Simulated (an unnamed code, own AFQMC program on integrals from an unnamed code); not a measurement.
**The tantalum atom (quartet): AFQMC on the coupled-cluster ladder, def2-SVP**

How near does AFQMC come to the top of the ladder for the tantalum atom (quartet)?

The runs use the unnamed code, Gaussian basis, and an in-house AFQMC program on its integrals; all values are calculated; def2-SVP, frozen cores.

Plan: Full CI; PBE (unrestricted); CCSD(T) on UHF; Full CI; r2SCAN (unrestricted); PBE0 (unrestricted); B3LYP (unrestricted); Full CI (sextet); wB97M-V (unrestricted); B2PLYP (unrestricted); CCSDT(Q) on UHF; CCSDTQ on UHF; Phaseless AFQMC, CISD trial on UHF; Phaseless AFQMC, single-determinant trial on UHF; Free-projection AFQMC, CISD trial on UHF.

### Step 1. The atom

A free atom, in its lowest state of this spin that the program finds. No spin-orbit coupling is included. Elements past krypton take def2 core potentials.

1 atom, charge 0, spin multiplicity 4.

### Step 2. Full CI

Contents of in.yaml:

```yaml
crystal:
  periodic: [false, false, false]
  atoms:
    - {symbol: Ta, position_ang: [0.000000, 0.000000, 0.000000]}
basis:
  gaussian: {orbitals: def2-SVP}
magnetization: {spin_polarized: false, initial_magnetization: 3}
correlation: {method: fci, electrons: outside_noble_gas}
```

Launch:

```
dft run in.yaml --threads 1 --pin off --events-out ev --progress --plain --max-ram 24576MiB --backend cuda --devices 0, --max-vram 18GiB
```

Standard output, shortened:

```text
Functional definition: HF
  name "HF"
  cite "Fock, Z. Phys. 61, 126 (1930) doi:10.1007/BF01340294"
  parent pbe
[...]
315 factors; integrals over basis functions are off by at most 2.2e-8 eV
[...]
mean field -1531.45117583 eV, -56.2797926567 hartree, gradient 4.1e-6 eV, S^2 3.750000; 16 other end points of the search recorded, 0 dependent functions left out
[...]
determinant -1531.45117583 eV, -56.2797926567 hartree, with singles and doubles -1533.19752460 eV, -56.3439697904 hartree
determinant -1531.27018776 eV, -56.2731414681 hartree, with singles and doubles -1533.09041899 eV, -56.3400337318 hartree
determinant -1530.67457682 eV, -56.2512531696 hartree, with singles and doubles -1532.64989584 eV, -56.3238448049 hartree
determinant -1531.45117583 eV, -56.2797926567 hartree, with singles and doubles -1533.19817763 eV, -56.3439937890 hartree
determinant -1531.27018776 eV, -56.2731414681 hartree, with singles and doubles -1533.09862877 eV, -56.3403354356 hartree
determinant -1530.67457682 eV, -56.2512531696 hartree, with singles and doubles -1532.69870377 eV, -56.3256384631 hartree
4 core orbitals not correlated: weight in the atoms' cores, before any rotation towards them, 1.000 or more for the frozen orbitals, at most 0.000 for the correlated occupied ones
reference -1531.45117583 eV, -56.2797926567 hartree; 4, 1 occupied and 24, 27 virtual orbitals, 315 factors
state -1533.30176785 eV, -56.3478006593 hartree
Total energy: -1533.30176785 eV, -56.3478006593 hartree
```

Wall time 9 s (1 × NVIDIA H100 80GB HBM3 with 1 thread of AMD EPYC 7R13 (Zen 3), shared host); peak host memory 1.5 GiB.

From the report: 71,880 determinants, symmetry B2g.

### Step 3. PBE (unrestricted)

Contents of in.yaml:

```yaml
crystal:
  periodic: [false, false, false]
  atoms:
    - {symbol: Ta, position_ang: [0.000000, 0.000000, 0.000000]}
basis:
  gaussian: {orbitals: def2-SVP}
magnetization: {spin_polarized: true, initial_magnetization: 3}
hamiltonian: {xc: {name: PBE}}
output: {orbitals: {seedname: orbitals}}
```

Launch:

```
dft run in.yaml --threads 1 --pin off --events-out ev --progress --plain --max-ram 8192MiB --backend cpu
```

Standard output, shortened:

```text
Functional definition: PBE
  name "PBE"
  cite "Perdew, Burke & Ernzerhof, Phys. Rev. Lett. 77, 3865 (1996) doi:10.1103/PhysRevLett.77.3865"
  parent pbe
[...]
304 factors; their error is unknown
[...]
mean field -1547.03436944 eV, -56.8524644593 hartree, gradient 2.8e-6 eV, S^2 3.755583; 21 other end points of the search recorded, 0 dependent functions left out
reference -1547.03439340 eV, -56.8524653398 hartree; 8, 5 occupied and 24, 27 virtual orbitals, 304 factors
Total energy: -1547.03439340 eV, -56.8524653398 hartree
```

Run time: 10 s. Hardware: 1 thread of AMD EPYC 7R13 (Zen 3), shared host; peak memory 1.5 GiB.

From the report: ⟨S²⟩ of the determinant 3.756 (pure quartet: 3.75).

### Step 4. CCSD(T) on UHF

in.yaml, as its differences from that of step 3:

```diff
@@ -7,3 +7,2 @@
 magnetization: {spin_polarized: true, initial_magnetization: 3}
-hamiltonian: {xc: {name: PBE}}
-output: {orbitals: {seedname: orbitals}}
+correlation: {method: ccsd_t, electrons: outside_noble_gas, hamiltonian_folder: ham}
```

Launch:

```
dft run in.yaml --threads 1 --pin off --events-out ev --progress --plain --max-ram 24576MiB --backend cuda --devices 0, --max-vram 18GiB
```

Standard output, shortened:

```text
Functional definition: HF
  name "HF"
  cite "Fock, Z. Phys. 61, 126 (1930) doi:10.1007/BF01340294"
  parent pbe
[...]
199 factors; integrals over basis functions are off by at most 1.9e-4 eV
[...]
mean field -1531.61482839 eV, -56.2858067774 hartree, gradient 5.6e-6 eV, S^2 3.774476; 19 other end points of the search recorded, 0 dependent functions left out
determinant -1531.61482839 eV, -56.2858067774 hartree, with singles and doubles -1533.28980183 eV, -56.3473609161 hartree
determinant -1531.42251982 eV, -56.2787395680 hartree, with singles and doubles -1533.17633015 eV, -56.3431909089 hartree
determinant -1529.67464311 eV, -56.2145062836 hartree, with singles and doubles -1531.68176693 eV, -56.2882667233 hartree
determinant -1529.55374634 eV, -56.2100634093 hartree, with singles and doubles -1531.60871227 eV, -56.2855820143 hartree
determinant -1529.52336756 eV, -56.2089470097 hartree, with singles and doubles -1531.18932216 eV, -56.2701697120 hartree
determinant -1531.61482839 eV, -56.2858067774 hartree, with singles and doubles -1533.29068328 eV, -56.3473933086 hartree
determinant -1531.42251982 eV, -56.2787395680 hartree, with singles and doubles -1533.18390425 eV, -56.3434692520 hartree
4 core orbitals not correlated: weight in the atoms' cores, before any rotation towards them, 0.999 or more for the frozen orbitals, at most 0.000 for the correlated occupied ones
reference -1531.61482839 eV, -56.2858067774 hartree; 4, 1 occupied and 24, 27 virtual orbitals, 199 factors
second order -1.33297979 eV of doubles, -0.00000000 eV of singles
cycle   1  -1.67585441 eV  change    4.7e-7 eV  update   3.5e-6
perturbative correction -0.06092887 eV, -0.0022390945 hartree
Total energy: -1533.35161167 eV, -56.3496323857 hartree
```

Run time: 11 s. Hardware: 1 × NVIDIA H100 80GB HBM3 with 1 thread of AMD EPYC 7R13 (Zen 3), shared host; peak host memory 1.5 GiB.

From the report: ⟨S²⟩ of the determinant 3.774 (pure quartet: 3.75); correlation -1.7368 eV; T1 0.019; largest double amplitude 0.08.

This run also writes the integrals to the folder ham.

### Step 5. Full CI

Contents of in.yaml:

```yaml
hamiltonian:
  integrals:
    folder: ../ham
correlation: {method: fci}
```

The command is unchanged.

Standard output:

```text
Functional definition: HF
  name "HF"
  cite "Fock, Z. Phys. 61, 126 (1930) doi:10.1007/BF01340294"
  parent pbe
  exchange = exact_x
  correlation = 0
reference -1531.61482839 eV, -56.2858067774 hartree; 4, 1 occupied and 24, 27 virtual orbitals, 199 factors
state -1533.38837641 eV, -56.3509834650 hartree
Total energy: -1533.38837641 eV, -56.3509834650 hartree
```

Wall time 16 s (1 × NVIDIA H100 80GB HBM3 with 1 thread of AMD EPYC 7R13 (Zen 3), shared host); peak host memory 1.5 GiB.

From the report: 573,300 determinants.

### Step 6. r2SCAN (unrestricted)

Contents of in.yaml:

```yaml
crystal:
  periodic: [false, false, false]
  atoms:
    - {symbol: Ta, position_ang: [0.000000, 0.000000, 0.000000]}
basis:
  gaussian: {orbitals: def2-SVP}
magnetization: {spin_polarized: true, initial_magnetization: 3}
hamiltonian: {xc: {name: r2SCAN}}
```

Launch:

```
dft run in.yaml --threads 1 --pin off --events-out ev --progress --plain --max-ram 8192MiB --backend cpu
```

Standard output, shortened:

```text
Functional definition: r2SCAN
  name "r2SCAN"
  cite "Furness, Kaplan, Ning, Perdew & Sun, J. Phys. Chem. Lett. 11, 8208 (2020) doi:10.1021/acs.jpclett.0c02405"
  cite "Furness, Kaplan, Ning, Perdew & Sun, J. Phys. Chem. Lett. 11, 9248 (2020) doi:10.1021/acs.jpclett.0c03077"
  parent r2scan
[...]
304 factors; their error is unknown
[...]
mean field -1547.07268833 eV, -56.8538726526 hartree, gradient 1.6e-5 eV, S^2 3.772880; 10 other end points of the search recorded, 0 dependent functions left out
reference -1547.07270682 eV, -56.8538733319 hartree; 8, 5 occupied and 24, 27 virtual orbitals, 304 factors
Total energy: -1547.07270682 eV, -56.8538733319 hartree
```

It took 19 s on 1 thread of AMD EPYC 7R13 (Zen 3), shared host; peak memory 1.5 GiB.

From the report: ⟨S²⟩ of the determinant 3.773 (pure quartet: 3.75).

### Step 7. PBE0 (unrestricted)

in.yaml, as its differences from that of step 6:

```diff
@@ -7,2 +7,3 @@
 magnetization: {spin_polarized: true, initial_magnetization: 3}
-hamiltonian: {xc: {name: r2SCAN}}
+hamiltonian: {xc: {name: PBE0}}
+output: {orbitals: {seedname: orbitals}}
```

The command is unchanged.

Standard output, shortened:

```text
Functional definition: PBE0
  name "PBE0"
  cite "Adamo & Barone, J. Chem. Phys. 110, 6158 (1999) doi:10.1063/1.478522"
  cite "Perdew, Burke & Ernzerhof, Phys. Rev. Lett. 77, 3865 (1996) doi:10.1103/PhysRevLett.77.3865"
  parent pbe
[...]
199 factors; integrals over basis functions are off by at most 1.9e-4 eV
[...]
mean field -1546.08483818 eV, -56.8175698293 hartree, gradient 2.6e-5 eV, S^2 3.757110; 4 other end points of the search recorded, 0 dependent functions left out
reference -1546.08485593 eV, -56.8175704816 hartree; 8, 5 occupied and 24, 27 virtual orbitals, 199 factors
Total energy: -1546.08485593 eV, -56.8175704816 hartree
```

It took 1.5 s on 1 thread of AMD EPYC 7R13 (Zen 3), shared host; peak memory 1.5 GiB.

From the report: ⟨S²⟩ of the determinant 3.757 (pure quartet: 3.75).

### Step 8. B3LYP (unrestricted)

in.yaml, as its differences from that of step 7:

```diff
@@ -7,3 +7,2 @@
 magnetization: {spin_polarized: true, initial_magnetization: 3}
-hamiltonian: {xc: {name: PBE0}}
-output: {orbitals: {seedname: orbitals}}
+hamiltonian: {xc: {name: B3LYP}}
```

Launched as before.

Standard output, shortened:

```text
Functional definition: B3LYP
  name "B3LYP"
  cite "Stephens, Devlin, Chabalowski & Frisch, J. Phys. Chem. 98, 11623 (1994) doi:10.1021/j100096a001"
  cite "Becke, Phys. Rev. A 38, 3098 (1988) doi:10.1103/PhysRevA.38.3098"
  cite "Lee, Yang & Parr, Phys. Rev. B 37, 785 (1988) doi:10.1103/PhysRevB.37.785"
  cite "Vosko, Wilk & Nusair, Can. J. Phys. 58, 1200 (1980) doi:10.1139/p80-159"
[...]
315 factors; their error is unknown
[...]
mean field -1547.18622592 eV, -56.8580450821 hartree, gradient 1.7e-5 eV, S^2 3.755303; 6 other end points of the search recorded, 0 dependent functions left out
reference -1547.18636498 eV, -56.8580501924 hartree; 8, 5 occupied and 24, 27 virtual orbitals, 315 factors
Total energy: -1547.18636498 eV, -56.8580501924 hartree
```

Run time: 1.5 s. Hardware: 1 thread of AMD EPYC 7R13 (Zen 3), shared host; peak memory 1.5 GiB.

From the report: ⟨S²⟩ of the determinant 3.755 (pure quartet: 3.75).

### Step 9. Full CI (sextet)

Contents of in.yaml:

```yaml
crystal:
  periodic: [false, false, false]
  atoms:
    - {symbol: Ta, position_ang: [0.000000, 0.000000, 0.000000]}
basis:
  gaussian: {orbitals: def2-SVP}
magnetization: {spin_polarized: false, initial_magnetization: 5}
correlation: {method: fci, electrons: outside_noble_gas}
```

Launch:

```
dft run in.yaml --threads 1 --pin off --events-out ev --progress --plain --max-ram 24576MiB --backend cuda --devices 0, --max-vram 18GiB
```

Standard output, shortened:

```text
Functional definition: HF
  name "HF"
  cite "Fock, Z. Phys. 61, 126 (1930) doi:10.1007/BF01340294"
  parent pbe
[...]
315 factors; integrals over basis functions are off by at most 2.2e-8 eV
[...]
mean field -1531.20644006 eV, -56.2707987830 hartree, gradient 2.6e-6 eV, S^2 8.750000; 18 other end points of the search recorded, 0 dependent functions left out
[...]
determinant -1531.20644006 eV, -56.2707987830 hartree, with singles and doubles -1532.39185008 eV, -56.3143617980 hartree
determinant -1529.95382873 eV, -56.2247661659 hartree, with singles and doubles -1530.74222938 eV, -56.2537393554 hartree
determinant -1529.95250361 eV, -56.2247174687 hartree, with singles and doubles -1530.73719368 eV, -56.2535542966 hartree
4 core orbitals not correlated: weight in the atoms' cores, before any rotation towards them, 1.000 or more for the frozen orbitals, at most 0.000 for the correlated occupied ones
reference -1531.20644006 eV, -56.2707987830 hartree; 5, 0 occupied and 23, 28 virtual orbitals, 315 factors
state -1532.41326225 eV, -56.3151486807 hartree
Total energy: -1532.41326225 eV, -56.3151486807 hartree
```

Run time: 15 s. Hardware: 1 × NVIDIA H100 80GB HBM3 with 1 thread of AMD EPYC 7R13 (Zen 3), shared host; peak host memory 1.5 GiB.

From the report: 12,336 determinants, symmetry B1g.

### Step 10. wB97M-V (unrestricted)

Contents of in.yaml:

```yaml
crystal:
  periodic: [false, false, false]
  atoms:
    - {symbol: Ta, position_ang: [0.000000, 0.000000, 0.000000]}
basis:
  gaussian: {orbitals: def2-SVP}
magnetization: {spin_polarized: true, initial_magnetization: 3}
hamiltonian: {xc: {name: wB97M-V}}
output: {orbitals: {seedname: orbitals}}
```

Launch:

```
dft run in.yaml --threads 1 --pin off --events-out ev --progress --plain --max-ram 8192MiB --backend cpu
```

Standard output, shortened:

```text
Functional definition: wB97M-V
  name "wB97M-V"
  cite "Mardirossian & Head-Gordon, J. Chem. Phys. 144, 214110 (2016) doi:10.1063/1.4952647"
  cite "Becke, J. Chem. Phys. 107, 8554 (1997) doi:10.1063/1.475007"
  cite "Vydrov & Van Voorhis, J. Chem. Phys. 133, 244103 (2010) doi:10.1063/1.3521275"
  # Of w^i u^j: cxij and so on, Table III.
[...]
  gx(w, u) = 1 - cx + cx01*u + cx10*w
  gss(w, u) = css00 + css04*u^4 + css10*w + css20*w^2 + css43*w^4*u^3
  gos(w, u) = cos00 + cos10*w + (cos20 + cos21*u)*w^2 + (cos60 + cos61*u)*w^6
[...]
      + integral(e_c_pw_mod_opposite_spin*gos(b97_w_opposite, b97_u_opposite)) + vv10(b, c)
304 factors; their error is unknown
69 factors; integrals over basis functions are off by at most 7.3e-5 eV
[...]
mean field -1544.27427213 eV, -56.7510327540 hartree, gradient 8.9e-6 eV, S^2 3.756058; 8 other end points of the search recorded, 0 dependent functions left out
reference -1544.27430004 eV, -56.7510337799 hartree; 8, 5 occupied and 24, 27 virtual orbitals, 304 factors
Total energy: -1544.27430004 eV, -56.7510337799 hartree
```

It took 13 s on 1 thread of AMD EPYC 7R13 (Zen 3), shared host; peak memory 1.5 GiB.

From the report: ⟨S²⟩ of the determinant 3.756 (pure quartet: 3.75).

### Step 11. B2PLYP (unrestricted)

in.yaml, as its differences from that of step 10:

```diff
@@ -7,3 +7,3 @@
 magnetization: {spin_polarized: true, initial_magnetization: 3}
-hamiltonian: {xc: {name: wB97M-V}}
-output: {orbitals: {seedname: orbitals}}
+hamiltonian: {xc: {name: B2PLYP}}
+correlation: {electrons: outside_noble_gas}
```

The command is unchanged.

Standard output, shortened:

```text
Functional definition: B2PLYP
  name "B2PLYP"
  cite "Grimme, J. Chem. Phys. 124, 034108 (2006) doi:10.1063/1.2148954"
  cite "Becke, Phys. Rev. A 38, 3098 (1988) doi:10.1103/PhysRevA.38.3098"
  cite "Lee, Yang & Parr, Phys. Rev. B 37, 785 (1988) doi:10.1103/PhysRevB.37.785"
[...]
199 factors; integrals over basis functions are off by at most 1.9e-4 eV
[...]
mean field -1540.92436061 eV, -56.6279257763 hartree, gradient 8.9e-6 eV, S^2 3.759057; 6 other end points of the search recorded, 0 dependent functions left out
4 core orbitals not correlated: weight in the atoms' cores, before any rotation towards them, 1.000 or more for the frozen orbitals, at most 0.000 for the correlated occupied ones
reference -1540.92444818 eV, -56.6279289943 hartree; 4, 1 occupied and 24, 27 virtual orbitals, 199 factors
second order -1.72957874 eV of doubles, -0.00000000 eV of singles
Total energy: -1541.39143443 eV, -56.6450904228 hartree
```

It took 2.9 s on 1 thread of AMD EPYC 7R13 (Zen 3), shared host; peak memory 1.5 GiB.

From the report: ⟨S²⟩ of the determinant 3.759 (pure quartet: 3.75).

### Step 12. CCSDT(Q) on UHF

in.yaml, as its differences from that of step 11:

```diff
@@ -7,3 +7,2 @@
 magnetization: {spin_polarized: true, initial_magnetization: 3}
-hamiltonian: {xc: {name: B2PLYP}}
-correlation: {electrons: outside_noble_gas}
+correlation: {method: ccsdt_q, electrons: outside_noble_gas}
```

Launch:

```
dft run in.yaml --threads 1 --pin off --events-out ev --progress --plain --max-ram 24576MiB --backend cuda --devices 0, --max-vram 18GiB
```

Standard output, shortened:

```text
Functional definition: HF
  name "HF"
  cite "Fock, Z. Phys. 61, 126 (1930) doi:10.1007/BF01340294"
  parent pbe
[...]
315 factors; integrals over basis functions are off by at most 2.2e-8 eV
[...]
mean field -1531.61483111 eV, -56.2858068775 hartree, gradient 8.7e-7 eV, S^2 3.774476; 21 other end points of the search recorded, 0 dependent functions left out
determinant -1531.61483111 eV, -56.2858068775 hartree, with singles and doubles -1533.28991089 eV, -56.3473649242 hartree
determinant -1531.42252225 eV, -56.2787396573 hartree, with singles and doubles -1533.17643676 eV, -56.3431948266 hartree
determinant -1529.67464544 eV, -56.2145063691 hartree, with singles and doubles -1531.68192625 eV, -56.2882725785 hartree
determinant -1529.65585435 eV, -56.2138158095 hartree, with singles and doubles -1531.20043934 eV, -56.2705782609 hartree
determinant -1529.55374856 eV, -56.2100634910 hartree, with singles and doubles -1531.60875608 eV, -56.2855836243 hartree
determinant -1529.52336907 eV, -56.2089470653 hartree, with singles and doubles -1531.18934205 eV, -56.2701704430 hartree
determinant -1531.61483111 eV, -56.2858068775 hartree, with singles and doubles -1533.29079160 eV, -56.3473972894 hartree
determinant -1531.42252225 eV, -56.2787396573 hartree, with singles and doubles -1533.18401027 eV, -56.3434731481 hartree
4 core orbitals not correlated: weight in the atoms' cores, before any rotation towards them, 0.999 or more for the frozen orbitals, at most 0.000 for the correlated occupied ones
reference -1531.61483111 eV, -56.2858068775 hartree; 4, 1 occupied and 24, 27 virtual orbitals, 315 factors
second order -1.33308207 eV of doubles, -0.00000000 eV of singles
cycle   1  -1.55112065 eV  change   -2.2e-1 eV  update   6.0e-2
[...]
cycle  17  -1.76926930 eV  change   -1.0e-7 eV  update   1.8e-7
perturbative correction -0.00314096 eV, -0.0001154283 hartree
Total energy: -1533.38724138 eV, -56.3509417534 hartree
```

Run time: 25 s. Hardware: 1 × NVIDIA H100 80GB HBM3 with 1 thread of AMD EPYC 7R13 (Zen 3), shared host; peak host memory 1.5 GiB.

From the report: ⟨S²⟩ of the determinant 3.774 (pure quartet: 3.75); correlation -1.7724 eV; T1 0.020; largest double amplitude 0.08.

### Step 13. CCSDTQ on UHF

in.yaml, as its differences from that of step 12:

```diff
@@ -7,2 +7,2 @@
 magnetization: {spin_polarized: true, initial_magnetization: 3}
-correlation: {method: ccsdt_q, electrons: outside_noble_gas}
+correlation: {method: ccsdtq, electrons: outside_noble_gas}
```

Launched as before.

Standard output, shortened:

```text
Functional definition: HF
  name "HF"
  cite "Fock, Z. Phys. 61, 126 (1930) doi:10.1007/BF01340294"
  parent pbe
[...]
315 factors; integrals over basis functions are off by at most 2.2e-8 eV
[...]
mean field -1531.61483111 eV, -56.2858068775 hartree, gradient 8.7e-7 eV, S^2 3.774476; 21 other end points of the search recorded, 0 dependent functions left out
determinant -1531.61483111 eV, -56.2858068775 hartree, with singles and doubles -1533.28991089 eV, -56.3473649242 hartree
determinant -1531.42252225 eV, -56.2787396573 hartree, with singles and doubles -1533.17643676 eV, -56.3431948266 hartree
determinant -1529.67464544 eV, -56.2145063691 hartree, with singles and doubles -1531.68192625 eV, -56.2882725785 hartree
determinant -1529.65585435 eV, -56.2138158095 hartree, with singles and doubles -1531.20043934 eV, -56.2705782609 hartree
determinant -1529.55374856 eV, -56.2100634910 hartree, with singles and doubles -1531.60875608 eV, -56.2855836243 hartree
determinant -1529.52336907 eV, -56.2089470653 hartree, with singles and doubles -1531.18934205 eV, -56.2701704430 hartree
determinant -1531.61483111 eV, -56.2858068775 hartree, with singles and doubles -1533.29079160 eV, -56.3473972894 hartree
determinant -1531.42252225 eV, -56.2787396573 hartree, with singles and doubles -1533.18401027 eV, -56.3434731481 hartree
4 core orbitals not correlated: weight in the atoms' cores, before any rotation towards them, 0.999 or more for the frozen orbitals, at most 0.000 for the correlated occupied ones
reference -1531.61483111 eV, -56.2858068775 hartree; 4, 1 occupied and 24, 27 virtual orbitals, 315 factors
second order -1.33308207 eV of doubles, -0.00000000 eV of singles
cycle   1  -1.55112065 eV  change   -2.2e-1 eV  update   6.0e-2
[...]
cycle  20  -1.77360806 eV  change   -1.1e-7 eV  update   5.2e-7
Total energy: -1533.38843917 eV, -56.3509857714 hartree
```

Wall time 27 s (1 × NVIDIA H100 80GB HBM3 with 1 thread of AMD EPYC 7R13 (Zen 3), shared host); peak host memory 1.5 GiB.

From the report: ⟨S²⟩ of the determinant 3.774 (pure quartet: 3.75); correlation -1.7736 eV; T1 0.020; largest double amplitude 0.08.

[end of part 1 of 2]
